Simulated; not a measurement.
# CH₃F₂NSi: single points with varied inputs, part 2 of 2

Gaussian basis; the settings change from run to run.

### 9 SPW92/def2-TZVPP

Options: charge +1, multiplicity 2, restricted open-shell orbitals, coordinates scaled by 0.92.

File in.yaml:

```yaml
crystal:
  periodic: [false, false, false]
  atoms:
    - {symbol: C, position_ang: [0.366950, 1.354658, 0.062748]}
    - {symbol: N, position_ang: [-0.361617, 0.525110, 0.410479]}
    - {symbol: Si, position_ang: [-0.358829, -0.990485, -0.013481]}
    - {symbol: F, position_ang: [0.749843, -1.327799, -0.907545]}
    - {symbol: F, position_ang: [-0.183634, -1.791196, 1.188834]}
    - {symbol: H, position_ang: [0.255505, 2.298897, 0.397953]}
    - {symbol: H, position_ang: [1.137319, 1.202929, -0.574749]}
    - {symbol: H, position_ang: [-1.520620, -1.324738, -0.615667]}
basis:
  gaussian: {orbitals: def2-TZVPP}
total_charge: 1
magnetization: {spin_polarized: false, initial_magnetization: 1}
hamiltonian: {xc: {name: SPW92}}
output: {forces: true}
```

Command:

```sh
$ dft run in.yaml --threads 2 --pin off --events-out ev --progress --plain --max-ram 4352MiB
```

Output:

```text
Functional definition: SPW92
  name "SPW92"
  cite "Dirac, Proc. Camb. Phil. Soc. 26, 376 (1930) doi:10.1017/S0305004100016108"
  cite "Slater, Phys. Rev. 81, 385 (1951) doi:10.1103/PhysRev.81.385"
  cite "Perdew & Wang, Phys. Rev. B 45, 13244 (1992) doi:10.1103/PhysRevB.45.13244"
  exchange = slater_x
  correlation = pw_c
1112 factors; their error is unknown
mean field evaluation 1: about -15770.2194 eV, gradient 1.1e2 eV
mean field evaluation 2: about -15701.6189 eV, gradient 2.1e2 eV
mean field evaluation 4: about -15786.2288 eV, gradient 4.1e1 eV
mean field evaluation 8: about -15793.9818 eV, gradient 3.2e0 eV
mean field evaluation 16: about -15794.0487 eV, gradient 1.5e-2 eV
mean field evaluation 32: about -15770.1877 eV, gradient 1.1e2 eV
mean field evaluation 64: about -15772.6955 eV, gradient 9.8e1 eV
mean field -15794.02560052 eV, -580.4197352440 hartree, gradient 1.5e-5 eV, S^2 0.750000; 4 other end points of the search recorded, 0 dependent functions left out
the calculation of the forces begins
reference -15794.02563205 eV, -580.4197364029 hartree; 24, 23 occupied and 184, 185 virtual orbitals, 1112 factors
Total energy: -15794.02563205 eV, -580.4197364029 hartree
Atom 0 at     0.366950     1.354658     0.062748 Å, force     1.307726     2.776404    -0.319944 eV/Å
Atom 1 at    -0.361617     0.525110     0.410479 Å, force    -3.242601     1.494445     3.091769 eV/Å
Atom 2 at    -0.358829    -0.990485    -0.013481 Å, force    -3.390810    -4.736361    -1.672296 eV/Å
Atom 3 at     0.749843    -1.327799    -0.907545 Å, force     4.387162    -0.258467    -3.430380 eV/Å
Atom 4 at    -0.183634    -1.791196     1.188834 Å, force     0.634542    -2.842718     5.240155 eV/Å
Atom 5 at     0.255505     2.298897     0.397953 Å, force    -0.251892     4.503206     1.513897 eV/Å
Atom 6 at     1.137319     1.202929    -0.574749 Å, force     3.358360    -0.542511    -2.888861 eV/Å
Atom 7 at    -1.520620    -1.324738    -0.615667 Å, force    -2.802488    -0.393998    -1.534339 eV/Å
Dipole moment:     0.060665     1.364178    -0.130213 e Å
```

Run time: 7 s. Hardware: 2 threads of Arm Neoverse V1, shared host.

Largest force 6.060 eV/Å.

### 10 wB97/cc-pVTZ-DK

Set apart from the defaults: charge +1, multiplicity 2, coordinates scaled by 1.12.

File in.yaml:

```yaml
crystal:
  periodic: [false, false, false]
  atoms:
    - {symbol: C, position_ang: [0.446721, 1.649149, 0.076389]}
    - {symbol: N, position_ang: [-0.440230, 0.639265, 0.499714]}
    - {symbol: Si, position_ang: [-0.436835, -1.205808, -0.016412]}
    - {symbol: F, position_ang: [0.912853, -1.616451, -1.104837]}
    - {symbol: F, position_ang: [-0.223555, -2.180587, 1.447276]}
    - {symbol: H, position_ang: [0.311050, 2.798657, 0.484465]}
    - {symbol: H, position_ang: [1.384562, 1.464436, -0.699695]}
    - {symbol: H, position_ang: [-1.851190, -1.612724, -0.749508]}
basis:
  gaussian: {orbitals: cc-pVTZ-DK}
total_charge: 1
magnetization: {spin_polarized: true, initial_magnetization: 1}
hamiltonian: {xc: {name: wB97}}
output: {forces: true}
```

Launched as before.

Output:

```text
Functional definition: wB97
  name "wB97"
  cite "Chai & Head-Gordon, J. Chem. Phys. 128, 084106 (2008) doi:10.1063/1.2834918"
  cite "Becke, J. Chem. Phys. 107, 8554 (1997) doi:10.1063/1.475007"
  parameter omega = 0.4/bohr
  parameter cx1 = 1.13116
  parameter cx2 = -2.74915
  parameter cx3 = 12.0900
  parameter cx4 = -5.71642
  parameter css1 = -2.55352
  parameter css2 = 11.8926
  parameter css3 = -26.9452
  parameter css4 = 17.0927
  parameter cos1 = 3.99051
  parameter cos2 = -17.0066
  parameter cos3 = 1.07292
  parameter cos4 = 8.88211
  # The coefficients of nought are those of the uniform gas.
  exchange = spin_sum(e_x_unif_sr(omega)*poly(b97_u_x, 1, cx1, cx2, cx3, cx4)) + exact_x_lr(omega)
  correlation = spin_sum(e_c_pw_same_spin*poly(b97_u_same, 1, css1, css2, css3, css4))
      + integral(e_c_pw_opposite_spin*poly(b97_u_opposite, 1, cos1, cos2, cos3, cos4))
1084 factors; their error is unknown
326 factors; integrals over basis functions are off by at most 2.9e-5 eV
mean field evaluation 1: about -15890.1729 eV, gradient 6.0e1 eV
mean field evaluation 2: about -15881.6912 eV, gradient 8.5e1 eV
mean field evaluation 4: about -15902.2374 eV, gradient 2.9e0 eV
mean field evaluation 8: about -15902.3579 eV, gradient 2.2e-1 eV
mean field evaluation 16: about -15902.3057 eV, gradient 1.0e-2 eV
mean field evaluation 32: about -15902.1412 eV, gradient 2.9e0 eV
mean field -15902.30572255 eV, -584.3989563337 hartree, gradient 8.5e-5 eV, S^2 0.779041; 2 other end points of the search recorded, 0 dependent functions left out
the calculation of the forces begins
reference -15902.30571353 eV, -584.3989560021 hartree; 24, 23 occupied and 172, 173 virtual orbitals, 1084 factors
Total energy: -15902.30571353 eV, -584.3989560021 hartree
Relativity: scalar
Atom 0 at     0.446721     1.649149     0.076389 Å, force    -2.954404    -2.128407     1.791216 eV/Å
Atom 1 at    -0.440230     0.639265     0.499714 Å, force     6.135076     4.259500    -3.454759 eV/Å
Atom 2 at    -0.436835    -1.205808    -0.016412 Å, force     0.804385    -5.015620     0.229433 eV/Å
Atom 3 at     0.912853    -1.616451    -1.104837 Å, force    -3.393479     1.916714     3.073804 eV/Å
Atom 4 at    -0.223555    -2.180587     1.447276 Å, force    -0.441920     3.132032    -3.846758 eV/Å
Atom 5 at     0.311050     2.798657     0.484465 Å, force     0.139280    -3.099563    -0.914200 eV/Å
Atom 6 at     1.384562     1.464436    -0.699695 Å, force    -2.535963    -0.042616     1.937709 eV/Å
Atom 7 at    -1.851190    -1.612724    -0.749508 Å, force     2.247025     0.977961     1.183553 eV/Å
Dipole moment:    -0.117397     1.768437    -0.243686 e Å
```

Run time: 22 s. Hardware: 2 threads of Arm Neoverse V1, shared host; peak memory 0.58 GiB.

Largest force 8.229 eV/Å, ⟨S²⟩ 0.779.

### 11 All runs side by side

```csv
level,charge,multiplicity,geometry,functions,energy (eV),time
B3LYP5/def2-mTZVP,0,1,relaxed,107,-15889.415,11 s
HSE06/def2-mTZVP,1,2,relaxed,107,-15871.435,2.1 s
SVWN5/aug-cc-pVDZ,0,1,relaxed,146,-15802.839,1.9 s
PBE/aug-cc-pVDZ,0,1,relaxed,146,-15878.639,4.7 s
SPW92/def2-SVPD,0,1,shaken,134,-15793.744,1.1 s
r2SCANh/x2c-TZVPPall,0,1,relaxed,208,-15912.171,14 s
wB97X-V/aug-pcseg-2,0,1,shaken,303,-15890.452,26 s
SPW92/def2-TZVPP,1,2,scaled,208,-15794.026,7 s
wB97/cc-pVTZ-DK,1,2,scaled,196,-15902.306,22 s
```

### 12 Results

The summary covers parts 1 to 2.

| quantity | value |
| --- | --- |
| runs | 9 |
| quickest | SPW92/def2-SVPD, 1.1 s |
| slowest | wB97X-V/aug-pcseg-2, 26 s |
| spread of total energies, same state and geometry | 109.3 eV |
| dipole, same state and geometry | 2.21 to 2.30 D |

**Reading.** wB97X-V/aug-pcseg-2 took 23 times as long as SPW92/def2-SVPD. The jobs differ in tasks and options as well as level. The totals spread over 109 eV; they can't be compared across methods or bases. Some of these runs are scalar-relativistic and others not, which shifts the totals of all-electron atoms past neon by eV; core potentials, where a basis has them, take the core out of the total altogether. At the PBE0-D4/def2-TZVP geometry and in the same state, runs without warnings or point charges leave forces up to 1.65 eV/Å (SVWN5/aug-cc-pVDZ), against 4.5 eV/Å where the atoms were moved. At that geometry and state the dipole changes by 4 % between the lowest and highest value.
